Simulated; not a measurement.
# InSb: energy over volume and cell shape, part 3 of 3

Aim: map the energy of InSb (Imm2, No. 44; 2 atoms in the cell) over two coordinates, and find its wells, ridges and stiffness.

DFT PBE, scalar-relativistic, plane waves, PAW.

### Step 17. Point (29.93 Å³, 1.000)

Input file input.yaml:

```yaml
crystal:
  lattice:
    - [-2.8458022283, 3.1217754629, 1.6845536748]
    - [2.8458022283, -3.1217754629, 1.6845536748]
    - [2.8458022283, 3.1217754629, -1.6845536748]
  atoms:
    - { symbol: In, position: [0.6230638026, 0.1230638026, 0.5] }
    - { symbol: Sb, position: [0.1261101974, 0.1261101974, 0.0] }
basis:
  ecutwfc: 420
kpoints:
  mp_grid: { grid: [18, 18, 18] }
hamiltonian:
  xc: pbe
  pseudopotentials: { kind: paw, paw: { folder: soft_1 } }
scf:
  occupations: { method: gaussian, width: 0.15 }
output:
  forces: true
  stress: true
  eigenvalues: true
```

Command:

```
> dft run input.yaml --threads 2 --pin off --max-ram 4096MiB --backend cpu --events-out ev --progress --plain --runs-dir out
```

Standard output, cut to the lines that bear on the results:

```text
[...]
SCF converged after 7 iterations
Free energy (F): -12082.457575 eV
[...]
E sigma→0 (E₀):  -12082.452448 eV
Entropy (-TS):   -0.010253 eV (-5.126 meV/atom)
Fermi energy:    9.187762 eV
[...]
--- Forces (eV/Å), atoms counted from 1 ---
  atom   1  In     0.00000000    -0.00000000    -0.00023171
  atom   2  Sb    -0.00000000     0.00000000     0.00023187
[...]
--- Stress (GPa, compression-positive) ---
       -2.214745       0.000000       0.000000
        0.000000      -2.344399      -0.000000
        0.000000      -0.000000      -2.417119
  P = ⅓ Tr σ = -2.3254 GPa (-23.254 kbar)
--- Band table (eV; the first three rows and the last of 865) ---
  k-point 0: bands = ["-19.6939", "-19.6453", "-19.6280", "-19.6101", "-19.6082", "-5.4286", "-5.2543", "-5.2513", "-5.2185", "-5.1947", "-1.6645", "6.0829", "7.2683", "7.7292", "12.7463", "12.8918", "14.6736", "16.1385"]
[...]
```

It took 69 s on 2 threads of Arm Neoverse N1, shared host; peak memory 1.1 GiB.

That is 13 meV/atom from the zero.

### Step 18. The map

25 points were computed. Energies in meV/atom, from the relaxed crystal:

| stretch along c over the lengths across it, relative to the relaxed cell ↓, volume per atom (Å³) → | 24.85 | 26.54 | 28.24 | 29.93 | 31.63 |
| --- | --- | --- | --- | --- | --- |
| 1.128 | 129 | 59 | 33 | 39 | 67 |
| 1.062 | 91 | 28 | 9 | 20 | 52 |
| 1.000 | 77 | 17 | 0 | 13 | 47 |
| 0.942 | 88 | 27 | 9 | 21 | 54 |
| 0.886 | 136 | 66 | 40 | 45 | 72 |

The pressure (GPa) at each point:

```tsv
stretch along c over the lengths across it, relative to the relaxed cell ↓, volume per atom (Å³) →	24.85	26.54	28.24	29.93	31.63
1.128	9.3	4.3	0.7	−1.7	−3.5
1.062	8.5	3.7	0.2	−2.2	−3.8
1.000	8.2	3.4	0.0	−2.3	−4.0
0.942	8.4	3.5	0.1	−2.2	−3.9
0.886	9.3	4.3	0.8	−1.7	−3.4
```

### Step 19. What came out

What follows sums up all 3 parts. Changes of volume or cell count from the first structure of part 1.

| quantity | value |
| --- | --- |
| relaxed cell (conventional) | a = 5.582 Å, b = 6.123 Å, c = 3.304 Å, α = 90.00°, β = 90.00°, γ = 90.00° |
| space group (0.01 Å) | Imm2 (No. 44) |
| volume | 28.24 Å³/atom |
| lowest point | (28.24 Å³, 1.000), 0 meV/atom |
| highest computed point | (24.85 Å³, 0.886), 136 meV/atom above the lowest |
| pressure (GPa) | −4.0 at (31.63 Å³, 1.000) to 9.3 at (24.85 Å³, 0.886); 0.0 at the lowest point |
| time for all points | 29 min on 2 threads, shared host |
| step 4, run with occupations.width 0.05, ecutwfc left out (against step 3) | 0.0 meV/atom |
| step 10, run with mp_grid.grid [1, 1, 1] (against step 9) | converged, 7 SCF cycles; not a sound result |

In words: The cell shrank by 0.9 % in volume on relaxing. The lowest computed point is at (28.24 Å³, 1.000), which is the relaxed crystal itself. No other kind of well shows on this grid. The highest computed point, (24.85 Å³, 0.886), lies 136 meV/atom above the lowest. Round the minimum the two coordinates are nearly uncoupled. With the other coordinates free, the energies away from the reference would be the same or lower. The runs treat Sb without spin-orbit coupling.
